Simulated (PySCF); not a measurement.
# BeO: from the state search to spectroscopic constants

What are the lowest state that PBE0 finds, the bond length, vibrational wavenumber and bond energy of BeO, and how much do these hang on the method?

Method: Be x2c-TZVPPall, O x2c-TZVPPall, spin-free X2C with a Gaussian nucleus; program: PySCF 2.14.0.

### 1 Input

The job is set up so:

* atoms: Be, O
* charge: 0
* basis: Be x2c-TZVPPall, O x2c-TZVPPall
* Hamiltonian: spin-free X2C with a Gaussian nucleus
* basis functions: 50
* electrons treated: 12
* masses in u: 9.0122, 15.9949
* levels: PBE0, PBE, r²SCAN, revPBE, PBEsol, M06, M06-2X, ωB97M-V, HF, MP2, SCS-MP2, CCSD, CCSD(T)
* grid: 80 radial by 434 angular points
* occupations: held fixed by the projection of orbital angular momentum
* dissociation limit: Be + O, each in its ground configuration
* starting distance in angstrom: 1.560
* values of 2S to try: 0, 2

Run with:

```bash
$ OMP_NUM_THREADS=1 python dia.py task.json out
```

The runs that follow: The PBE0 curve of the state that the search chose; Other states along the same grid; PBE (GGA); r²SCAN; revPBE (GGA); PBEsol; M06 (hybrid meta-GGA); M06-2X (hybrid meta-GGA); ωB97M-V; RHF (mean field); Correlated methods on the Hartree–Fock reference.

What does the calculation give? Wanted: for each run, Re; ωe; De; μ.

The runs gave:

Lowest PBE0 solution found, without spin–orbit coupling: ¹Σ⁺ (singlet), closed shell. State 2 has its PBE0 minimum 0.63 eV higher. State 3 has its PBE0 minimum 0.67 eV higher, as a spin-mixed determinant (⟨S²⟩ = 1.01), so this is no gap between pure states. State 4 has its PBE0 minimum 1.89 eV higher. The other levels ran on the lowest alone.

```tsv
level	Re (Å)	ωe (cm⁻¹)	De (eV)	μ (D)
RHF	1.296	1712	1.50	-7.14
RHF-MP2	1.355	1383	4.91	n/a
RHF-SCS-MP2	1.350	1413	4.58	n/a
RHF-CCSD	1.330	1537	3.71	n/a
RHF-CCSD(T)	1.346	1433	4.04	n/a
PBE	1.346	1455	5.08	-5.70
PBEsol	1.343	1466	5.38	-5.76
revPBE	1.351	1439	4.75	-5.68
r²SCAN	1.334	1508	4.77	-6.10
PBE0	1.324	1547	4.42	-6.25
M06	1.316	1595	4.62	-6.35
M06-2X	1.318	1592	4.50	-6.52
ωB97M-V	1.324	1555	4.51	-6.33
measured	1.3309	1487.32	n/a	n/a
```

De is counted to Be + O in their ground configurations. A positive dipole means Be(−)O(+).

Measured values: Huber and Herzberg, Constants of Diatomic Molecules, 1979.

Differences from the measured constants:

```tsv
level	Re (mÅ)	ωe (%)
RHF	-35	+15.1
RHF-MP2	+24	-7.0
RHF-SCS-MP2	+19	-5.0
RHF-CCSD	-1	+3.4
RHF-CCSD(T)	+16	-3.6
PBE	+15	-2.2
PBEsol	+12	-1.4
revPBE	+20	-3.2
r²SCAN	+4	+1.4
PBE0	-7	+4.0
M06	-15	+7.2
M06-2X	-13	+7.0
ωB97M-V	-7	+4.5
```

Against the measured constants, the bond length is nearest at RHF-CCSD (-1 mÅ) and farthest at RHF (-35 mÅ); the wavenumber is nearest at PBEsol and r²SCAN (1.4 % off) and farthest at RHF (+15.1 %). Hartree–Fock falls on the short and stiff side, its usual fault. PBE has the long and soft bond that GGAs tend to give. Among the levels with a De in the table, it runs from 1.50 eV (RHF) to 5.38 eV (PBEsol).

Correlated steps freeze 1 core orbital. T1 is 0.039 near the minimum (highest on the curve 0.051), which may point to more than one leading configuration.

**Sources of the measured values.**

From Huber and Herzberg, Constants of Diatomic Molecules, 1979, for the gas: bond length Re 1.3309 Å; harmonic wavenumber ωe 1487.32 cm⁻¹.
